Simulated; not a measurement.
# Ionisation of Sn⁺: one atom, several choices of relativity

Aim: the ionisation energy of Sn⁺ ([Kr] 4d10 5s2 5p1) to Sn²⁺ ([Kr] 4d10 5s2) for each choice of relativity, and which comes nearest the tabulated value.

The numbers are computed with a radial shooting solver on a logarithmic mesh, Libxc functionals (Kohn-Sham, PBE, spin-unpolarised, spherical densities), except any that are marked as measured or tabulated.

## (1) The system

```
element       : tin (Z = 50)
charge        : +1
electrons     : 49
configuration : [Kr] 4d10 5s2 5p1
ion           : Sn²⁺, [Kr] 4d10 5s2
choices       : non-relativistic; scalar-relativistic; Dirac, 2j+1 shares; Dirac, low j first; scalar-relativistic, finite nucleus; Dirac, 2j+1 shares, finite nucleus; Dirac, c × 1.25; Dirac, c × 2; Dirac, c × 10
```

## (2) non-relativistic: Sn⁺

The run's settings:

```text
Z 50
configuration [Kr] 4d10 5s2 5p1
relativity non-relativistic
functional pbe,pbe
spin unpolarised
nucleus point
```

## (3) non-relativistic: Sn²⁺

The run's settings:

```text
Z 50
configuration [Kr] 4d10 5s2
relativity non-relativistic
functional pbe,pbe
spin unpolarised
nucleus point
```

## (4) scalar-relativistic: Sn⁺

The run's settings:

```text
Z 50
configuration [Kr] 4d10 5s2 5p1
relativity scalar-relativistic
functional pbe,pbe
spin unpolarised
nucleus point
c 137.035999084
```

## (5) scalar-relativistic: Sn²⁺

The run's settings:

```text
Z 50
configuration [Kr] 4d10 5s2
relativity scalar-relativistic
functional pbe,pbe
spin unpolarised
nucleus point
c 137.035999084
```

## (6) Dirac, 2j+1 shares: Sn⁺

The run's settings:

```text
Z 50
configuration [Kr] 4d10 5s2 5p1
relativity Dirac
functional pbe,pbe
spin unpolarised
j_filling average
nucleus point
c 137.035999084
```

## (7) Dirac, 2j+1 shares: Sn²⁺

Input: that of step 6 with these lines changed.

```diff
@@ -1,3 +1,3 @@
 Z 50
-configuration [Kr] 4d10 5s2 5p1
+configuration [Kr] 4d10 5s2
 relativity Dirac
```

## (8) Dirac, low j first: Sn⁺

The run's settings:

```text
Z 50
configuration [Kr] 4d10 5s2 5p1
relativity Dirac
functional pbe,pbe
spin unpolarised
j_filling energy
nucleus point
c 137.035999084
```

## (9) Dirac, low j first: Sn²⁺

Input: that of step 8 with these lines changed.

```diff
@@ -1,3 +1,3 @@
 Z 50
-configuration [Kr] 4d10 5s2 5p1
+configuration [Kr] 4d10 5s2
 relativity Dirac
```

## (10) scalar-relativistic, finite nucleus: Sn⁺

The run's settings:

```text
Z 50
configuration [Kr] 4d10 5s2 5p1
relativity scalar-relativistic
functional pbe,pbe
spin unpolarised
nucleus finite rms 4.6519 fm
c 137.035999084
```

## (11) scalar-relativistic, finite nucleus: Sn²⁺

Input: that of step 10 with these lines changed.

```diff
@@ -1,3 +1,3 @@
 Z 50
-configuration [Kr] 4d10 5s2 5p1
+configuration [Kr] 4d10 5s2
 relativity scalar-relativistic
```

## (12) Dirac, 2j+1 shares, finite nucleus: Sn⁺

The run's settings:

```text
Z 50
configuration [Kr] 4d10 5s2 5p1
relativity Dirac
functional pbe,pbe
spin unpolarised
j_filling average
nucleus finite rms 4.6519 fm
c 137.035999084
```

## (13) Dirac, 2j+1 shares, finite nucleus: Sn²⁺

Input: that of step 12 with these lines changed.

```diff
@@ -1,3 +1,3 @@
 Z 50
-configuration [Kr] 4d10 5s2 5p1
+configuration [Kr] 4d10 5s2
 relativity Dirac
```

## (14) Dirac, c × 1.25: Sn⁺

The run's settings:

```text
Z 50
configuration [Kr] 4d10 5s2 5p1
relativity Dirac
functional pbe,pbe
spin unpolarised
j_filling average
nucleus point
c 171.295
```

## (15) Dirac, c × 1.25: Sn²⁺

Input: that of step 14 with these lines changed.

```diff
@@ -1,3 +1,3 @@
 Z 50
-configuration [Kr] 4d10 5s2 5p1
+configuration [Kr] 4d10 5s2
 relativity Dirac
```

## (16) Dirac, c × 2: Sn⁺

The run's settings:

```text
Z 50
configuration [Kr] 4d10 5s2 5p1
relativity Dirac
functional pbe,pbe
spin unpolarised
j_filling average
nucleus point
c 274.072
```

## (17) Dirac, c × 2: Sn²⁺

Input: that of step 16 with these lines changed.

```diff
@@ -1,3 +1,3 @@
 Z 50
-configuration [Kr] 4d10 5s2 5p1
+configuration [Kr] 4d10 5s2
 relativity Dirac
```

## (18) Dirac, c × 10: Sn⁺

The run's settings:

```text
Z 50
configuration [Kr] 4d10 5s2 5p1
relativity Dirac
functional pbe,pbe
spin unpolarised
j_filling average
nucleus point
c 1370.35999
```

## (19) Dirac, c × 10: Sn²⁺

Input: that of step 18 with these lines changed.

```diff
@@ -1,3 +1,3 @@
 Z 50
-configuration [Kr] 4d10 5s2 5p1
+configuration [Kr] 4d10 5s2
 relativity Dirac
```

**Question.** What will these runs give? Wanted: for each run, relativity; E(Sn⁺); Δ-SCF; −ε(HOMO); <r> HOMO; error.

The runs gave:

```csv
relativity,E(Sn⁺) (hartree),Δ-SCF (eV),−ε(HOMO) (eV),<r> HOMO (bohr),error (eV)
non-relativistic,-6024.59758,13.952,10.290,2.927,-0.68
scalar-relativistic,-6176.94970,13.953,10.256,2.904,-0.68
"Dirac, 2j+1 shares",-6178.74853,13.971,10.078,2.939,-0.66
"Dirac, low j first",-6178.76245,14.350,10.559,2.837,-0.28
"scalar-relativistic, finite nucleus",-6176.78852,13.953,10.256,2.904,-0.68
"Dirac, 2j+1 shares, finite nucleus",-6178.58688,13.971,10.079,2.939,-0.66
"Dirac, c × 1.25",-6120.84874,13.962,10.157,2.934,-0.67
"Dirac, c × 2",-6061.24342,13.955,10.239,2.930,-0.68
"Dirac, c × 10",-6026.04120,13.952,10.288,2.927,-0.68
```

In words: The NIST Atomic Spectra Database lists 14.633 eV (measured). The smallest miss is that of Dirac, low j first (-0.28 eV), the largest that of non-relativistic (-0.68 eV). Runs with a scaled speed of light are not ranked. The ionisation energies span 0.40 eV, the total energies of Sn⁺ 4195 eV (scaled speeds of light included): most of the change in the total cancels in the difference. From the non-relativistic level to Dirac, 2j+1 shares, finite nucleus the 1s level goes from -27979 to -29001 eV and the ionisation energy moves by +0.02 eV. Levels marked c × scale the speed of light and are no model of nature. Spin polarisation and multiplet splitting of open shells are left out at every level.

**Sources of the measured values.**

From NIST Atomic Spectra Database: ionisation energy of Sn⁺ 14.6331 eV.

Timing: 18 timed runs behind this took 0.12 to 0.2 s of wall time each (median 0.17 s), on one thread (processor not recorded).
